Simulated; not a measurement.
**Mg3NiS4: one candidate of a structure search**

Where does this trial cell of Mg3NiS4 go when cell and atoms are let free?

Method: DFT PBE, scalar-relativistic, plane waves, PAW.

### 1 The system as given

Symmetry: Pm-3m, No. 221, cubic system. The conventional cell has a = 5.377 Å, b = 5.377 Å, c = 5.377 Å, α = 90.00°, β = 90.00°, γ = 90.00°. Around Mg (site symmetry 4/mmm) lie 6 S at 2.69 Å. Ni (site symmetry m-3m) is surrounded by 6 S at 2.69 Å. Around S (site symmetry 4/mmm) lie 4 Mg at 2.69 Å and 2 Ni at 2.69 Å. S (site symmetry m-3m) is surrounded by 6 Mg at 2.69 Å.

As a file:

```xyz
8
Lattice="5.3772 0.0000 0.0000 0.0000 5.3772 0.0000 0.0000 0.0000 5.3772" Properties=species:S:1:pos:R:3 pbc="T T T"
Mg    2.6886    0.0000    2.6886
Mg    2.6886    2.6886    0.0000
Mg    0.0000    2.6886    2.6886
Ni    0.0000    0.0000    0.0000
S     0.0000    2.6886    0.0000
S     2.6886    2.6886    2.6886
S     0.0000    0.0000    2.6886
S     2.6886    0.0000    0.0000
```

The start is an ordering of an alloy on its end members' structure types: elements ordered on the sites of the MgS type, Ni/Mg on Mg (Pm-3m, No. 221).

### 2 The guess as it stands, on a coarse mesh

Contents of input.yaml:

```yaml
crystal:
  lattice:
    - [5.37716649, 0.0, 0.0]
    - [0.0, 5.37716649, 0.0]
    - [0.0, 0.0, 5.37716649]
  atoms:
    - { symbol: Mg, position: [0.5, 0.0, 0.5] }
    - { symbol: Mg, position: [0.5, 0.5, 0.0] }
    - { symbol: Mg, position: [0.0, 0.5, 0.5] }
    - { symbol: Ni, position: [0.0, 0.0, 0.0], spin: 2.0 }
    - { symbol: S, position: [0.0, 0.5, 0.0] }
    - { symbol: S, position: [0.5, 0.5, 0.5] }
    - { symbol: S, position: [0.0, 0.0, 0.5] }
    - { symbol: S, position: [0.5, 0.0, 0.0] }
basis:
  ecutwfc: 420
kpoints:
  mp_grid: { grid: [4, 4, 4] }
hamiltonian:
  xc: pbe
scf:
  occupations: { method: gaussian, width: 0.1 }
  lower_state_search: "off"
output:
  forces: true
  stress: true
  eigenvalues: true
  populations: true
magnetization:
  spin_polarized: true
```

On the command line:

```
> dft run input.yaml --threads 1 --pin off --max-ram 2560MiB --backend cpu --events-out ev --progress --plain --runs-dir out
```

The program printed (excerpt; [...] marks lines left out):

```text
[...]
SCF converged after 21 iterations
Magnetization: 0.7183 μB (36.3591 up, 35.6409 down)
Absolute magnetization: 0.7271 μB (∫|ρ↑−ρ↓|, with the PAW one-centre terms)
Spin contamination: 0.0242 ħ² per cell (⟨S²⟩ above its minimum at these occupations)
[...]
Free energy (F): -15227.178518 eV
[...]
E sigma→0 (E₀):  -15227.172244 eV
Entropy (-TS):   -0.012549 eV (-1.569 meV/atom)
Fermi energy:    6.145486 eV
[...]
--- Forces (eV/Å), atoms counted from 1 ---
  atom   1  Mg     0.00000000    -0.00000000     0.00000000
  atom   2  Mg     0.00000000    -0.00000000    -0.00000000
  atom   3  Mg     0.00000000     0.00000000     0.00000000
  atom   4  Ni    -0.00000000     0.00000000     0.00000000
  atom   5  S      0.00000000    -0.00000000    -0.00000000
  atom   6  S      0.00000000     0.00000000    -0.00000000
  atom   7  S      0.00000000     0.00000000     0.00000000
  atom   8  S     -0.00000000    -0.00000000    -0.00000000
[...]
--- Stress (GPa, compression-positive) ---
       -8.779173      -0.000000       0.000000
        0.000000      -8.779173       0.000000
        0.000000       0.000000      -8.779173
  P = ⅓ Tr σ = -8.7792 GPa (-87.792 kbar)
--- Band table (eV; the first three rows and the last of 20) ---
[...]
--- Löwdin populations: 8 sites ---
  site symbol       q [e]    m [muB]
     0     Mg      8.5644    -0.0005
     1     Mg      8.5644    -0.0005
     2     Mg      8.5644    -0.0005
     3     Ni     17.3331     0.6208
     4      S      7.0405     0.0320
     5      S      7.2766    -0.0011
     6      S      7.0405     0.0320
     7      S      7.0405     0.0320
  spilling = 0.007995 (of n_electrons = 72.000000)
```

Run time: 34 s. Hardware: 1 thread of Intel Xeon at 2.50GHz (Skylake/Cascade Lake), shared host; peak memory 0.48 GiB.

By site:

```
atom  moment in the atom's sphere (μB)  Löwdin electrons
 Mg1                              0.00              8.56
 Mg2                              0.00              8.56
 Mg3                              0.00              8.56
 Ni4                              0.63             17.33
  S5                              0.02              7.04
  S6                              0.00              7.28
  S7                              0.02              7.04
  S8                              0.02              7.04
```

The Löwdin counts miss 0.58 of the 72 electrons, which the atomic orbitals do not span, so they are no charges.

From the probe: pressure -8.8 GPa, largest force 0.00 eV/Å, gap on this mesh none (metal). A cheap, loose relaxation comes first.

### 3 A loose first relaxation

Edit input.yaml of step 2 so:

```diff
@@ -30 +30,6 @@
   spin_polarized: true
+relax:
+  adjacent_minimum: "off"
+  f_tol: 0.04
+  max_steps: 70
+  cell: { stress_tol: 0.4 }
```

On the command line:

```
> dft run input.yaml --threads 1 --pin off --max-ram 2560MiB --backend cpu --events-out ev --progress --plain --runs-dir out
```

The program printed:

```text
Warning: RAYON_NUM_THREADS=1 ignored (pool sized by the plan → 1); use --threads N
Engine: dft, x86_64-unknown-linux-gnu
Pseudopotentials: kind: paw
Pseudopotential: Mg, paw, valence charge 10, recommended cutoff 420 eV (normal), Mg.paw
Pseudopotential: Ni, paw, valence charge 18, recommended cutoff 420 eV (normal), Ni.paw
Pseudopotential: S, paw, valence charge 6, recommended cutoff 420 eV (normal), S.paw
Functional definition: PBE
  parameter kappa = 0.804
  parameter beta = 0.06672455060314922
  exchange = pbe_x(kappa = kappa, mu = beta*pi^2/3)
  correlation = pbe_c(beta = beta)
Crystal: 8 atoms, lattice volume = 155.475 Å³
Basis set: ecut = 420 eV, 2969 PW (Γ), exchange–correlation on 72×72×72 points (8 copies of the dense FFT grid, shifted against one another)
Bands: 45, of which v1, the nominal top of the filled ones, is band 36 counted from 1 (35 counted from 0)
Symmetry: 48 space group operations
Space group: Pm-3m (ITA 221), of the structure as read, at distance tolerance 5.4e-5 Å
Magnetic group: BNS 221.92 (UNI 1594), of the structure as read, at distance tolerance 5.4e-5 Å
k-points: 10 of 64
Non-local potential: Mg, projectors of the file, l = 0: 3, l = 1: 2, l = 2: 1
Non-local potential: Ni, projectors of the file, l = 0: 3, l = 1: 2, l = 2: 3, l = 3: 1
Non-local potential: S, projectors of the file, l = 0: 2, l = 1: 2, l = 2: 2
PAW form: soft (Blöchl's): semilocal exchange-correlation on the pseudo side does not see the compensation charge
PAW one-centre angular grid: Mg, 110 points (default); XC on 64 Gauss nodes
PAW one-centre angular grid: Ni, 590 points (default); XC on 64 Gauss nodes
PAW one-centre angular grid: S, 110 points (default); XC on 64 Gauss nodes
Initial density: superposition of atomic densities (chi_scale 0.1, normalization cell, long waves kept (reshape's long-wave potential 0.03 eV rms))
Starting moments: Σ|m| = 2 μB on 1 of 8 sites
Initial wavefunctions: pseudopotential atomic-orbital guess
Functional: x = pbe(κ = 0.804, μ = 0.2195149727645171), c = pbe(β = 0.06672455060314922)
SCF iter   1: F=—  HF=-15228.075477 eV  |F-HF|=—  |Δ(HF+E_count)|=         —  Δρ=1.09e-1 (↑2.03e-2 ↓1.09e-1)  dr2=1.37e1  dr2_m=4.56e0  M=0.536 μB ∫|m|=0.566 μB  β_m=0.30  ethr=3.10e-3  ⟨swp⟩=8.4  Hψ=3582  notcnv=0
preconditioner: auto → Resta (q_TF=auto, 2.400 Å⁻¹)  ε∞=5.5  [insulator: Δε(μ)=0.107 eV  Ē_g=8.895 eV  σ=0.100 eV  W_gap=0.55  n_scr=32 (ndim 8)  ℏωp=18.8 eV  f_vac=0.000  D(μ)=2.90/eV (n_scr^D=18)  ε∞_Penn≈5.5]
spin=Collinear: Resta preconditioning applied to the charge; magnetization (m = ρ↑ − ρ↓) channel mixes plain (no charge-response kernel on spin).
SCF iter   2: F=—  HF=-15227.974578 eV  |F-HF|=—  |Δ(HF+E_count)|=   1.01e-1  Δρ=4.26e-2 (↑4.26e-2 ↓3.99e-2)  dr2=8.00e0  dr2_m=1.15e-1  M=1.981 μB ∫|m|=2.018 μB  β_m=0.30  ethr=3.10e-3  ⟨swp⟩=3.0  Hψ=2056  notcnv=0  defer=61
preconditioner: auto → Kerker (q_TF=auto, 2.400 Å⁻¹)  [metal: Δε(μ)=0.010 eV  Ē_g=8.552 eV  σ=0.100 eV  W_gap=0.06  n_scr=32 (ndim 8)  ℏωp=18.8 eV  f_vac=0.000  D(μ)=9.90/eV (n_scr^D=92)]
spin=Collinear: Kerker preconditioning applied to the charge; magnetization (m = ρ↑ − ρ↓) channel mixes plain (no charge-response kernel on spin).
SCF iter   3: F=—  HF=-15226.985365 eV  |F-HF|=—  |Δ(HF+E_count)|=   9.89e-1  Δρ=2.48e-2 (↑2.48e-2 ↓2.47e-2)  dr2=8.12e-1  dr2_m=5.78e-1  M=1.640 μB ∫|m|=1.647 μB  β_m=0.30  ethr=3.10e-3  ⟨swp⟩=2.0  Hψ=1815  notcnv=0  defer=59
Mixer restart at iter 3: flushing history
spin-set hold released at iteration 3 (the charge has settled, or the pull on large starting moments outlasts its swing): the magnetisation degrees of freedom join the quasi-Newton model from the next iteration; the mixer history was flushed
SCF iter   4: F=—  HF=-15227.044745 eV  |F-HF|=—  |Δ(HF+E_count)|=   5.94e-2  Δρ=3.39e-2 (↑1.90e-2 ↓3.39e-2)  dr2=5.27e-1  dr2_m=8.58e-1  M=1.300 μB ∫|m|=1.311 μB  β_m=0.65  ethr=1.13e-3  ⟨swp⟩=2.0  Hψ=1235  notcnv=0  defer=65
SCF iter   5: F=—  HF=-15227.196255 eV  |F-HF|=—  |Δ(HF+E_count)|=   1.52e-1  Δρ=1.50e-2 (↑1.09e-2 ↓1.50e-2)  dr2=7.66e-1  dr2_m=2.90e-2  M=1.643 μB ∫|m|=1.654 μB  β_m=0.64  ethr=7.32e-4  ⟨swp⟩=2.1  Hψ=1427  notcnv=0  defer=65
SCF iter   6: F=—  HF=-15227.159933 eV  |F-HF|=—  |Δ(HF+E_count)|=   3.63e-2  Δρ=6.94e-3 (↑2.32e-3 ↓6.94e-3)  dr2=4.89e-2  dr2_m=2.74e-2  M=1.446 μB ∫|m|=1.456 μB  β_m=0.71  ethr=7.32e-4  ⟨swp⟩=2.0  Hψ=1272  notcnv=0  defer=67
SCF iter   7: F=—  HF=-15227.162786 eV  |F-HF|=—  |Δ(HF+E_count)|=   2.85e-3  Δρ=2.18e-3 (↑9.94e-4 ↓2.18e-3)  dr2=1.91e-2  dr2_m=7.47e-4  M=1.404 μB ∫|m|=1.415 μB  β_m=0.85  ethr=6.79e-5  ⟨swp⟩=1.0  Hψ=833  notcnv=0  defer=67
SCF iter   8: F=—  HF=-15227.168813 eV  |F-HF|=—  |Δ(HF+E_count)|=   6.03e-3  Δρ=9.70e-3 (↑2.38e-3 ↓9.70e-3)  dr2=8.68e-2  dr2_m=4.91e-2  M=1.157 μB ∫|m|=1.172 μB  β_m=0.59  ethr=2.65e-5  ⟨swp⟩=2.0  Hψ=1142  notcnv=0  defer=67  recentre
SCF iter   9: F=—  HF=-15227.168339 eV  |F-HF|=—  |Δ(HF+E_count)|=   4.74e-4  Δρ=6.76e-3 (↑3.01e-3 ↓6.76e-3)  dr2=2.38e-2  dr2_m=3.33e-2  M=1.090 μB ∫|m|=1.102 μB  β_m=0.78  ethr=2.65e-5  ⟨swp⟩=2.0  Hψ=1171  notcnv=0  defer=67
SCF iter  10: F=—  HF=-15227.170345 eV  |F-HF|=—  |Δ(HF+E_count)|=   2.01e-3  Δρ=3.15e-3 (↑2.16e-3 ↓3.15e-3)  dr2=2.93e-3  dr2_m=9.90e-3  M=1.032 μB ∫|m|=1.043 μB  β_m=0.24  ethr=2.65e-5  ⟨swp⟩=2.0  Hψ=1120  notcnv=0  defer=67
SCF iter  11: F=—  HF=-15227.172796 eV  |F-HF|=—  |Δ(HF+E_count)|=   2.45e-3  Δρ=3.08e-3 (↑1.07e-3 ↓3.08e-3)  dr2=5.70e-3  dr2_m=5.92e-3  M=0.941 μB ∫|m|=0.951 μB  β_m=0.20  ethr=4.07e-6  ⟨swp⟩=2.0  Hψ=1341  notcnv=0  defer=67
SCF iter  12: F=—  HF=-15227.176903 eV  |F-HF|=—  |Δ(HF+E_count)|=   4.11e-3  Δρ=1.13e-3 (↑6.06e-4 ↓1.13e-3)  dr2=1.34e-3  dr2_m=6.33e-4  M=0.798 μB ∫|m|=0.806 μB  β_m=0.74  ethr=4.07e-6  ⟨swp⟩=2.0  Hψ=1585  notcnv=0  defer=67
SCF iter  13: F=—  HF=-15227.178158 eV  |F-HF|=—  |Δ(HF+E_count)|=   1.25e-3  Δρ=1.84e-3 (↑7.92e-4 ↓1.84e-3)  dr2=6.80e-3  dr2_m=1.54e-3  M=0.690 μB ∫|m|=0.696 μB  β_m=0.77  ethr=1.87e-6  ⟨swp⟩=2.1  Hψ=1678  notcnv=0  defer=66  recentre
SCF iter  14: F=—  HF=-15227.177449 eV  |F-HF|=—  |Δ(HF+E_count)|=   7.09e-4  Δρ=9.27e-4 (↑6.44e-4 ↓9.27e-4)  dr2=4.44e-4  dr2_m=8.37e-4  M=0.625 μB ∫|m|=0.633 μB  β_m=0.83  ethr=1.87e-6  ⟨swp⟩=2.0  Hψ=1244  notcnv=0  defer=66
SCF iter  15: F=—  HF=-15227.178154 eV  |F-HF|=—  |Δ(HF+E_count)|=   7.05e-4  Δρ=5.03e-4 (↑4.09e-4 ↓5.03e-4)  dr2=1.09e-3  dr2_m=4.38e-6  M=0.690 μB ∫|m|=0.700 μB  β_m=0.91  ethr=6.17e-7  ⟨swp⟩=2.0  Hψ=1559  notcnv=0  defer=66
SCF iter  16: F=—  HF=-15227.178182 eV  |F-HF|=—  |Δ(HF+E_count)|=   2.81e-5  Δρ=5.85e-4 (↑2.51e-4 ↓5.85e-4)  dr2=9.48e-4  dr2_m=4.84e-5  M=0.710 μB ∫|m|=0.720 μB  β_m=0.96  ethr=6.17e-7  ⟨swp⟩=1.8  Hψ=965  notcnv=0  defer=66
SCF iter  17: F=—  HF=-15227.178108 eV  |F-HF|=—  |Δ(HF+E_count)|=   7.37e-5  Δρ=1.27e-4 (↑6.39e-5 ↓1.27e-4)  dr2=5.09e-5  dr2_m=1.89e-6  M=0.716 μB ∫|m|=0.725 μB  β_m=0.73  ethr=6.17e-7  ⟨swp⟩=1.9  Hψ=906  notcnv=0  defer=66
SCF iter  18: F=—  HF=-15227.178519 eV  |F-HF|=—  |Δ(HF+E_count)|=   4.11e-4  Δρ=4.95e-5 (↑3.31e-5 ↓4.95e-5)  dr2=1.00e-5  dr2_m=1.41e-7  M=0.716 μB ∫|m|=0.725 μB  β_m=0.52  ethr=7.07e-8  ⟨swp⟩=2.2  Hψ=1151  notcnv=0  defer=66
SCF iter  19: F=—  HF=-15227.178518 eV  |F-HF|=—  |Δ(HF+E_count)|=   4.76e-7  Δρ=1.85e-5 (↑1.38e-5 ↓1.85e-5)  dr2=1.70e-6  dr2_m=2.07e-8  M=0.717 μB ∫|m|=0.727 μB  β_m=0.50  ethr=1.39e-8  ⟨swp⟩=1.3  Hψ=841  notcnv=0  defer=66
iter 20 did not close the SCF: its close was put off for a magnetic moment that had not settled (scf_convergence_deferred on its scf_iter line)
SCF iter  20: F=-15227.178518 eV  HF=-15227.178518 eV  |F-HF|=4.41e-9  |Δ(HF+E_count)|=   9.76e-8  Δρ=3.32e-6 (↑3.32e-6 ↓3.06e-6)  dr2=1.83e-8  dr2_m=1.22e-8  M=0.719 μB ∫|m|=0.728 μB  β_m=0.70  ethr=1.39e-10  ⟨swp⟩=9.6  Hψ=4169  notcnv=0
SCF iter  21: F=-15227.178518 eV  HF=-15227.178518 eV  |F-HF|=8.02e-10  |Δ(HF+E_count)|=   1.06e-8  Δρ=9.03e-7 (↑8.83e-7 ↓9.03e-7)  dr2=2.75e-9  dr2_m=5.03e-10  M=0.718 μB ∫|m|=0.727 μB  ethr=2.54e-11  ⟨swp⟩=1.6  Hψ=2782  notcnv=0
SCF 1 converged in 21 iterations: F = -15227.178518 eV  dr2 = 2.75e-9
relax step   1: F+E_penalty+E_count = -15227.17851801 eV  Δ(F+E_penalty+E_count) = +0.000e0 eV  max|allowed force component| = 5.793e-29 eV/Å  Δτ_max = 0.0000 Å  P = -8.779 GPa  Ω = 155.475 Å³  (21 SCF iters, dr2 threshold 1.00e-7 eV, accepted)
[... 23 lines left out ...]
relax step   2: F+E_penalty+E_count = -15227.86234602 eV  Δ(F+E_penalty+E_count) = -6.838e-1 eV  max|allowed force component| = 7.140e-29 eV/Å  Δτ_max = 0.0000 Å  P = -0.242 GPa  Ω = 134.184 Å³  energy of the carried Pulay correction = +1.303e-3 eV  (12 SCF iters, dr2 threshold 8.00e-7 eV, accepted)
[... 12 lines left out ...]
relax step   3: F+E_penalty+E_count = -15227.86044845 eV  Δ(F+E_penalty+E_count) = +1.898e-3 eV  max|allowed force component| = 8.221e-29 eV/Å  Δτ_max = 0.0000 Å  P = -0.234 GPa  Ω = 134.184 Å³  stress off target by 2.34e-1 GPa  SCF on the basis re-selected at this cell (its energy is not comparable with the rows above)  (7 SCF iters)
basis re-selected at this cell: Δ(F+E_penalty+E_count) = +1.898e-3 eV, ΔP = +0.008 GPa vs the last step (what re-selecting the basis moved, of the pressure what is left beyond the Pulay correction that the steps carried, after the strain that the cell walked since its last selection, with what the two solves' SCF thresholds leave and, on support functions, any second-order correction that the steps lacked; it is no measure of the basis error at this ecutwfc). This SCF's stress stands 2.34e-1 GPa from its target on what of the cell is left free (relax.cell.stress_tol is 4.00e-1 GPa) and its largest allowed force component is 8.22e-29 eV/Å (relax.f_tol is 4.00e-2 eV/Å): within both
SCF converged after 7 iterations
Magnetization: 0.5325 μB (36.2663 up, 35.7337 down)
Absolute magnetization: 0.5383 μB (∫|ρ↑−ρ↓|, with the PAW one-centre terms)
Spin contamination: 0.0098 ħ² per cell (⟨S²⟩ above its minimum at these occupations)
Per-site moments (μB) at R_I (Å): [(-0.00020313795101280913, 1.055911662831383), (-0.0002031379510130739, 1.055911662831383), (-0.00020313795101301952, 1.055911662831383), (0.42912497687499135, 1.055911662831383), (0.02562471966037873, 1.055911662831383), (-0.0006955181916432109, 1.055911662831383), (0.025624719660378693, 1.055911662831383), (0.025624719660378603, 1.055911662831383)]
Free energy (F): -15227.860448 eV
Harris-Foulkes:  -15227.860448 eV  (|F-HF|=1.31e-10)
Internal energy: -15227.848198 eV  (E = F + TS)
E sigma→0 (E₀):  -15227.854323 eV
Entropy (-TS):   -0.012250 eV (-1.531 meV/atom)
Fermi energy:    8.061558 eV
--- Per-component energies (eV) ---
  E_band       = -1396.277466
  E_kinetic    = 943.159683
  E_local      = -9952.189975  (includes V_loc(G=0)·N_el)
  E_nonlocal   = 1044.030801
  E_hartree    = 3893.576492
  E_xc         = -562.710068
  E_vxc        = -574.666758  (∫ρ·V_xc dr)
  E_paw        = -4916.326647  (= ΣΔE_a)
  E_vpaw       = -643.765776  (= ΣTr[D̂ρ^β])
  E_aug_tail   = 0.000542  (compensation charges beyond the density's cutoff)
  E_ewald      = -5677.389025
  E_smearing   = -0.012250  (= −TS)
  E_closure    = 0.000000  (closes the sum)
  Σ components = -15227.860448   (vs F -15227.860448, Δ=0.00e0)
--- Forces (eV/Å), atoms counted from 1 ---
  atom   1  Mg     0.00000000     0.00000000    -0.00000000
  atom   2  Mg    -0.00000000    -0.00000000     0.00000000
  atom   3  Mg    -0.00000000     0.00000000     0.00000000
  atom   4  Ni     0.00000000     0.00000000     0.00000000
  atom   5  S     -0.00000000    -0.00000000    -0.00000000
  atom   6  S     -0.00000000    -0.00000000     0.00000000
  atom   7  S     -0.00000000     0.00000000     0.00000000
  atom   8  S     -0.00000000     0.00000000    -0.00000000
  max |Σ_I F_I| component: 7.24e-29 eV/Å
--- Stress (GPa, compression-positive) ---
       -0.234444      -0.000000      -0.000000
       -0.000000      -0.234444       0.000000
       -0.000000       0.000000      -0.234444
  P = ⅓ Tr σ = -0.2344 GPa (-2.344 kbar)
--- Band table (eV; the first three rows and the last of 20) ---
  k-point 0 ↑: bands = ["-94.8823", "-67.2849", "-67.2845", "-67.2845", "-55.2916", "-55.2916", "-55.2916", "-34.0428", "-34.0428", "-34.0428", "-34.0400", "-34.0400", "-34.0400", "-34.0375", "-34.0375", "-34.0375", "-5.6838", "-3.9515", "-3.9515", "-3.8169", "2.9233", "2.9233", "2.9233", "5.4813", "5.4813", "5.4813", "5.5651", "5.5651", "5.5651", "6.6353", "6.6353", "6.6353", "6.6428", "6.6428", "7.2703", "7.2703", "7.2703", "9.6942", "10.2528", "10.2528", "11.3608", "12.2323", "12.2323", "12.2323", "15.9113"]
[... 3 lines left out ...]
--- Relaxed structure (2 steps of the walk, 2 accepted, 1 SCFs on fresh bases) ---
  F+E_penalty+E_count = -15227.86044845 eV   max|allowed force component| = 8.221e-29 eV/Å   (the final SCF, on the basis selected at the relaxed cell)
  cell:  # Å, volume = 134.1840 Å³
    - [5.119571698576403, 8.024708101613482e-36, 0.0]
    - [8.024708101613482e-36, 5.119571698576403, 0.0]
    - [0.0, 0.0, 5.119571698576403]
  atoms:
    - { symbol: Mg, position: [0.49999999999999994, -1.6016158315300407e-46, 0.49999999999999994] }
    - { symbol: Mg, position: [0.49999999999999994, 0.49999999999999994, -2.4431404769550215e-47] }
    - { symbol: Mg, position: [5.972108992127192e-47, 0.49999999999999994, 0.49999999999999994] }
    - { symbol: Ni, position: [-4.723404922113042e-46, 1.3573002649750118e-47, 2.9860605829450266e-47] }
    - { symbol: S, position: [-1.194425139381326e-46, 0.49999999999999994, -1.357300264975012e-47] }
    - { symbol: S, position: [0.49999999999999994, 0.49999999999999994, 0.49999999999999994] }
    - { symbol: S, position: [-1.465884286173013e-46, 2.4431404769550215e-47, 0.49999999999999994] }
    - { symbol: S, position: [0.49999999999999994, -1.9002354801989226e-47, -2.714600529950025e-48] }
--- Löwdin populations: 8 sites ---
  site symbol       q [e]    m [muB]
     0     Mg      8.5472    -0.0005
     1     Mg      8.5472    -0.0005
     2     Mg      8.5472    -0.0005
     3     Ni     17.3660     0.4095
     4      S      7.0349     0.0396
     5      S      7.2956    -0.0008
     6      S      7.0349     0.0396
     7      S      7.0349     0.0396
  spilling = 0.008223 (of n_electrons = 72.000000)
```

Wall time 74 s (1 thread of Intel Xeon at 2.50GHz (Skylake/Cascade Lake), shared host); peak memory 0.51 GiB.

Step by step:

| step | energy from step 1 (eV/cell) | largest force component (eV/Å) | pressure (GPa) | volume (Å³) |
| --- | --- | --- | --- | --- |
| 1 | 0.0000 | 0.0000 | -8.78 | 155.47 |
| 2 | -0.6838 | 0.0000 | -0.24 | 134.18 |
| 3 | -0.6819 | 0.0000 | -0.23 | 134.18 |

Step 1 is the start. Step 3 repeats the geometry before it on a plane-wave basis chosen anew for that cell, so its energy need not be comparable with the rows above.

|  | before | after | change |
| --- | --- | --- | --- |
| a (Å) | 5.377 | 5.120 | -4.8 % |
| b (Å) | 5.377 | 5.120 | -4.8 % |
| c (Å) | 5.377 | 5.120 | -4.8 % |
| volume (Å³/atom) | 19.43 | 16.77 | -13.7 % |
| shortest distance (Å) | 2.689 | 2.560 | -4.8 % |
| space group (0.01 Å) | Pm-3m | Pm-3m | same |

The run keeps the 48 symmetry operations of the start, so it could not have lowered the symmetry.

By site:

```
atom  moment in the atom's sphere (μB)  Löwdin electrons
 Mg1                              0.00              8.55
 Mg2                              0.00              8.55
 Mg3                              0.00              8.55
 Ni4                              0.43             17.37
  S5                              0.03              7.03
  S6                              0.00              7.30
  S7                              0.03              7.03
  S8                              0.03              7.03
```

The Löwdin counts miss 0.59 of the 72 electrons, which the atomic orbitals do not span, so they are no charges.

(Continued in part 2 of 2.)
